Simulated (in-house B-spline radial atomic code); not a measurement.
**Bk⁶⁵⁺: binding energies from hole states**

How much more does a second hole in Bk⁶⁵⁺ cost because of the first?

Program: in-house B-spline radial atomic code version 1. Level of theory: Dirac-Hartree-Fock, average of configuration, Fermi nucleus, basis-set limit. These are calculated values, not measurements, unless marked.

## 1. The atom as given

* element: berkelium (Z = 97)
* charge: +65
* electrons: 32
* configuration: [Ar] 3d10 4s2 4p2
* Hamiltonian: Dirac-Coulomb
* nucleus: Fermi, rms radius 5.815 fm

The outer shells:

[Ar] 3d10 4s2 4p2
```
[Ar] core
3d [↑↓][↑↓][↑↓][↑↓][↑↓]
4s [↑↓]
4p [↑ ][↑ ][  ]
```

The boxes draw the filling by Hund's rule, which heavy ions in jj coupling don't follow; these runs average over all states of the configuration.

Settings, as recorded:

```ini
Z = 97
electrons = 32.0
configuration = [Ar] 3d10 4s2 4p2
hamiltonian = dirac
method = hf
spin_polarised = False
nucleus = fermi
rms_radius = 5.815319278795736
mass_number = 247
atomic_mass = 247.070305889
speed_of_light = 137.035999084
```

From the earlier run of the reference: total energy -28457.114049 hartree. Levels, eight at most:

```tsv
orbital	occupation	energy (eV)	<r> (bohr)
3s1/2	2	-10512.2	0.1333
3p1/2	2	-10124.6	0.1248
3p3/2	4	-8890.51	0.1427
3d3/2	4	-8314.89	0.1225
3d5/2	6	-8070.66	0.1278
4s1/2	2	-5122.41	0.2652
4p1/2	0.666667	-4960.16	0.2596
4p3/2	1.33333	-4535.53	0.2849
```

Single holes known from earlier runs (ΔSCF): 1s 136659.2 eV, 2s 29540.5 eV, 2p3/2 23645.8 eV, 3p1/2 10119.0 eV, 3p3/2 8886.47 eV, 3d3/2 8309.13 eV, 3d5/2 8065.54 eV, 4s 5121.91 eV, 4p 4676.60 eV.

## 2. The 3p1/2 and 4p holes

In configurations, a minus sign after the shell means j = l − 1/2 and a plus sign j = l + 1/2; the count of electrons follows.

Settings: those of step 1 with these lines changed.

```diff
@@ -1,4 +1,4 @@
 Z = 97
-electrons = 32.0
-configuration = [Ar] 3d10 4s2 4p2
+electrons = 30.0
+configuration = 1s2 2s2 2p6 3s2 3p-1 3p+4 3d10 4s2 4p1
 hamiltonian = dirac
```

Results of the run (chosen fields of its result record, rounded):

```text
status: converged
iterations: 8
energy [hartree]: {"total": -27909.4581659, "kinetic": 35973.8697284, "nuclear": -67651.1481685, "coulomb": 4099.98341311, "exact_exchange": -332.163138855}
breit [hartree]: {"gaunt": 46.30954, "retardation": -4.638093, "frequency_dependence": -1.277258}
qed [hartree]: {"self_energy": 42.61621, "uehling": -11.59314, "wichmann_kroll": 0.6527718}
recoil [hartree]: 0.03782073
total_with_corrections [hartree]: -27837.3503121
orbitals [hartree, bohr; first row names the columns]:
  - ["name", "occ", "eps", "<r>"]
  - ["1s1/2", 2.0, -5040.0375, 0.012598]
  - ["2s1/2", 2.0, -1099.4724, 0.051844]
  - ["2p1/2", 2.0, -1067.3811, 0.041737]
  - ["2p3/2", 4.0, -882.79946, 0.052501]
  - ["3s1/2", 2.0, -396.1421, 0.13276]
  - ["3p1/2", 1.0, -382.87446, 0.12406]
  - ["3p3/2", 4.0, -336.64761, 0.14193]
  - ["3d3/2", 4.0, -315.73442, 0.12171]
  - ["3d5/2", 6.0, -307.09378, 0.12691]
  - ["4s1/2", 2.0, -195.24514, 0.26257]
  - ["4p1/2", 0.33333, -189.4902, 0.25704]
  - ["4p3/2", 0.66667, -173.63223, 0.28146]
sum_r [bohr^k]: {"-1": 697.6592, "1": 3.426375, "2": 0.5986386}
energy_minus_base [hartree]: 547.655883
energy_minus_base_with_corrections [hartree]: 546.309
```

Wall time 0.86 s (1 thread, shared host).

energy_minus_base is the energy less that of the reference run.

## 3. The 2p3/2 and 4s holes

Settings: those of step 2 with these lines changed.

```diff
@@ -2,3 +2,3 @@
 electrons = 30.0
-configuration = 1s2 2s2 2p6 3s2 3p-1 3p+4 3d10 4s2 4p1
+configuration = 1s2 2s2 2p-2 2p+3 3s2 3p6 3d10 4s1 4p2
 hamiltonian = dirac
```

Result record:

```text
status: converged
iterations: 8
energy [hartree]: {"total": -27395.3749962, "kinetic": 35557.8330719, "nuclear": -66620.5292596, "coulomb": 3984.59599688, "exact_exchange": -317.274805397}
breit [hartree]: {"gaunt": 44.37101, "retardation": -4.278942, "frequency_dependence": -1.002939}
qed [hartree]: {"self_energy": 42.26171, "uehling": -11.58226, "wichmann_kroll": 0.6526132}
recoil [hartree]: 0.03802319
total_with_corrections [hartree]: -27324.9157819
orbitals [hartree, bohr; first row names the columns]:
  - ["name", "occ", "eps", "<r>"]
  - ["1s1/2", 2.0, -5050.1599, 0.012596]
  - ["2s1/2", 2.0, -1104.9422, 0.051743]
  - ["2p1/2", 2.0, -1075.6189, 0.041563]
  - ["2p3/2", 3.0, -889.50961, 0.052496]
  - ["3s1/2", 2.0, -398.19886, 0.13238]
  - ["3p1/2", 2.0, -384.71995, 0.12362]
  - ["3p3/2", 4.0, -338.21345, 0.1412]
  - ["3d3/2", 4.0, -318.18305, 0.12094]
  - ["3d5/2", 6.0, -308.65622, 0.12626]
  - ["4s1/2", 1.0, -196.17217, 0.26178]
  - ["4p1/2", 0.66667, -190.0568, 0.25591]
  - ["4p3/2", 1.3333, -173.88389, 0.28091]
sum_r [bohr^k]: {"-1": 687.0338, "1": 3.494343, "2": 0.6158136}
energy_minus_base [hartree]: 1061.73905
energy_minus_base_with_corrections [hartree]: 1058.74353
```

It took 0.53 s on 1 thread, shared host.

## 4. The 3p3/2 and 3d5/2 holes

Settings: those of step 3 with these lines changed.

```diff
@@ -2,3 +2,3 @@
 electrons = 30.0
-configuration = 1s2 2s2 2p-2 2p+3 3s2 3p6 3d10 4s1 4p2
+configuration = 1s2 2s2 2p6 3s2 3p-2 3p+3 3d-4 3d+5 4s2 4p2
 hamiltonian = dirac
```

Result record:

```text
status: converged
iterations: 8
energy [hartree]: {"total": -27828.2523464, "kinetic": 36056.9168013, "nuclear": -67591.4569363, "coulomb": 4031.17931345, "exact_exchange": -324.891524858}
breit [hartree]: {"gaunt": 46.63545, "retardation": -4.624482, "frequency_dependence": -1.200368}
qed [hartree]: {"self_energy": 42.67895, "uehling": -11.63859, "wichmann_kroll": 0.6557549}
recoil [hartree]: 0.03740378
total_with_corrections [hartree]: -27755.7082222
orbitals [hartree, bohr; first row names the columns]:
  - ["name", "occ", "eps", "<r>"]
  - ["1s1/2", 2.0, -5041.5829, 0.0126]
  - ["2s1/2", 2.0, -1102.1967, 0.051849]
  - ["2p1/2", 2.0, -1070.6274, 0.041699]
  - ["2p3/2", 4.0, -885.27911, 0.052531]
  - ["3s1/2", 2.0, -398.08057, 0.13248]
  - ["3p1/2", 2.0, -384.71815, 0.12392]
  - ["3p3/2", 3.0, -338.45906, 0.14149]
  - ["3d3/2", 4.0, -318.48462, 0.12132]
  - ["3d5/2", 5.0, -309.03614, 0.12648]
  - ["4s1/2", 2.0, -196.28286, 0.26176]
  - ["4p1/2", 0.66667, -190.53, 0.25577]
  - ["4p3/2", 1.3333, -174.26591, 0.28071]
sum_r [bohr^k]: {"-1": 697.0445, "1": 3.545682, "2": 0.6557856}
energy_minus_base [hartree]: 628.861702
energy_minus_base_with_corrections [hartree]: 627.95109
```

It took 0.52 s on 1 thread, shared host.

## 5. The 2s and 3d3/2 holes

Settings: those of step 4 with these lines changed.

```diff
@@ -2,3 +2,3 @@
 electrons = 30.0
-configuration = 1s2 2s2 2p6 3s2 3p-2 3p+3 3d-4 3d+5 4s2 4p2
+configuration = 1s2 2s1 2p6 3s2 3p6 3d-3 3d+6 4s2 4p2
 hamiltonian = dirac
```

Result record:

```text
status: converged
iterations: 8
energy [hartree]: {"total": -27057.7193031, "kinetic": 34700.1553868, "nuclear": -65345.3182202, "coulomb": 3892.42749675, "exact_exchange": -304.983966467}
breit [hartree]: {"gaunt": 44.18141, "retardation": -4.446902, "frequency_dependence": -1.31446}
qed [hartree]: {"self_energy": 40.10993, "uehling": -10.89131, "wichmann_kroll": 0.616028}
recoil [hartree]: 0.03577694
total_with_corrections [hartree]: -26989.4288229
orbitals [hartree, bohr; first row names the columns]:
  - ["name", "occ", "eps", "<r>"]
  - ["1s1/2", 2.0, -5055.0217, 0.0126]
  - ["2s1/2", 1.0, -1110.8153, 0.051841]
  - ["2p1/2", 2.0, -1078.6229, 0.041529]
  - ["2p3/2", 4.0, -892.3409, 0.052304]
  - ["3s1/2", 2.0, -400.42552, 0.13188]
  - ["3p1/2", 2.0, -386.86214, 0.12329]
  - ["3p3/2", 4.0, -340.60932, 0.14084]
  - ["3d3/2", 3.0, -320.83455, 0.12044]
  - ["3d5/2", 6.0, -311.47248, 0.12563]
  - ["4s1/2", 2.0, -196.85542, 0.26102]
  - ["4p1/2", 0.66667, -191.20807, 0.25487]
  - ["4p3/2", 1.3333, -174.95517, 0.27955]
sum_r [bohr^k]: {"-1": 673.8728, "1": 3.622775, "2": 0.6710706}
energy_minus_base [hartree]: 1399.39475
energy_minus_base_with_corrections [hartree]: 1394.23049
```

Run time: 0.54 s. Hardware: 1 thread, shared host.

Radial density 4πr²n(r) and radial functions P(r) = rR(r):

```tsv
r (bohr)	4πr²n	2s1/2	3d5/2	4p3/2
0.00104	30.03	1.3752	0.0001	0.0099
0.00150	46.38	1.6866	0.0003	0.0191
0.00214	68.00	2.0023	0.0007	0.0360
0.00307	94.98	2.2897	0.0019	0.0674
0.00441	123.1	2.4569	0.0053	0.1240
0.00632	143.9	2.3647	0.0143	0.2205
0.00905	148.7	1.8368	0.0373	0.3747
0.0130	138.5	0.6993	0.0950	0.5983
0.0186	133.5	-1.0199	0.2275	0.8576
0.0267	152.7	-2.9680	0.5108	1.0381
0.0382	167.6	-4.2788	1.0301	0.8944
0.0548	138.7	-4.1363	1.8150	0.1740
0.0786	130.7	-2.6244	2.6291	-0.9456
0.113	158.2	-0.9763	2.9023	-1.4077
0.162	95.08	-0.1839	2.1945	-0.0932
0.232	36.42	-0.0128	0.9815	1.9014
0.332	14.84	0.0018	0.2092	2.0021
0.476	1.237	0.0007	0.0152	0.6793
0.682	0.008407	0.0000	0.0002	0.0636
0.978	1.796e-06	0.0000	0.0000	0.0010
```

On the record's full grid the radial density has clear maxima near r = 0.0091, 0.038, 0.11 bohr.

## 6. The 1s and 1s holes

Settings: those of step 5 with these lines changed.

```diff
@@ -2,3 +2,3 @@
 electrons = 30.0
-configuration = 1s2 2s1 2p6 3s2 3p6 3d-3 3d+6 4s2 4p2
+configuration = 2s2 2p6 3s2 3p6 3d10 4s2 4p2
 hamiltonian = dirac
```

Result record:

```text
status: converged
iterations: 8
energy [hartree]: {"total": -18340.7126801, "kinetic": 22545.2851329, "nuclear": -44190.2840139, "coulomb": 3564.58693996, "exact_exchange": -260.300739031}
breit [hartree]: {"gaunt": 14.51835, "retardation": -1.308296, "frequency_dependence": -0.07767738}
qed [hartree]: {"self_energy": 11.23069, "uehling": -2.578454, "wichmann_kroll": 0.1447839}
recoil [hartree]: 0.03070997
total_with_corrections [hartree]: -18318.7525733
orbitals [hartree, bohr; first row names the columns]:
  - ["name", "occ", "eps", "<r>"]
  - ["2s1/2", 2.0, -1130.2716, 0.051034]
  - ["2p1/2", 2.0, -1110.4005, 0.040605]
  - ["2p3/2", 4.0, -911.49401, 0.051483]
  - ["3s1/2", 2.0, -405.22023, 0.13057]
  - ["3p1/2", 2.0, -393.52362, 0.12136]
  - ["3p3/2", 4.0, -344.42997, 0.13931]
  - ["3d3/2", 4.0, -323.27297, 0.11924]
  - ["3d5/2", 6.0, -313.38057, 0.12459]
  - ["4s1/2", 2.0, -198.37025, 0.25911]
  - ["4p1/2", 0.66667, -193.2062, 0.25221]
  - ["4p3/2", 1.3333, -176.23395, 0.27751]
sum_r [bohr^k]: {"-1": 455.6206, "1": 3.731195, "2": 0.6781074}
energy_minus_base [hartree]: 10116.4014
energy_minus_base_with_corrections [hartree]: 10064.9067
```

Run time: 0.45 s. Hardware: 1 thread, shared host.

## 7. What the holes cost

| two holes | ΔSCF (eV) | less the two single holes (eV) |
| --- | --- | --- |
| 3p1/2 and 4p | 14902.5 | 106.88 |
| 2p3/2 and 4s | 28891.4 | 123.69 |
| 3p3/2 and 3d5/2 | 17112.2 | 160.19 |
| 2s and 3d3/2 | 38079.5 | 229.82 |
| 1s and 1s | 275281.3 | 1962.98 |

**Reading.** Two holes cost more than the sum of each, because the second electron leaves a more charged ion. The excess runs from 106.9 eV (3p1/2 and 4p) to 1963.0 eV (1s and 1s); it tends to be largest where both holes are compact. Two partly filled shells share a symmetry and can mix in the average, which may lower the energy, in these hole states: 3p1/2 and 4p; 2p3/2 and 4s; 3p3/2 and 3d5/2; 2p3/2; 3p1/2; 3p3/2. Values are for the free ion, measured from the vacuum level.
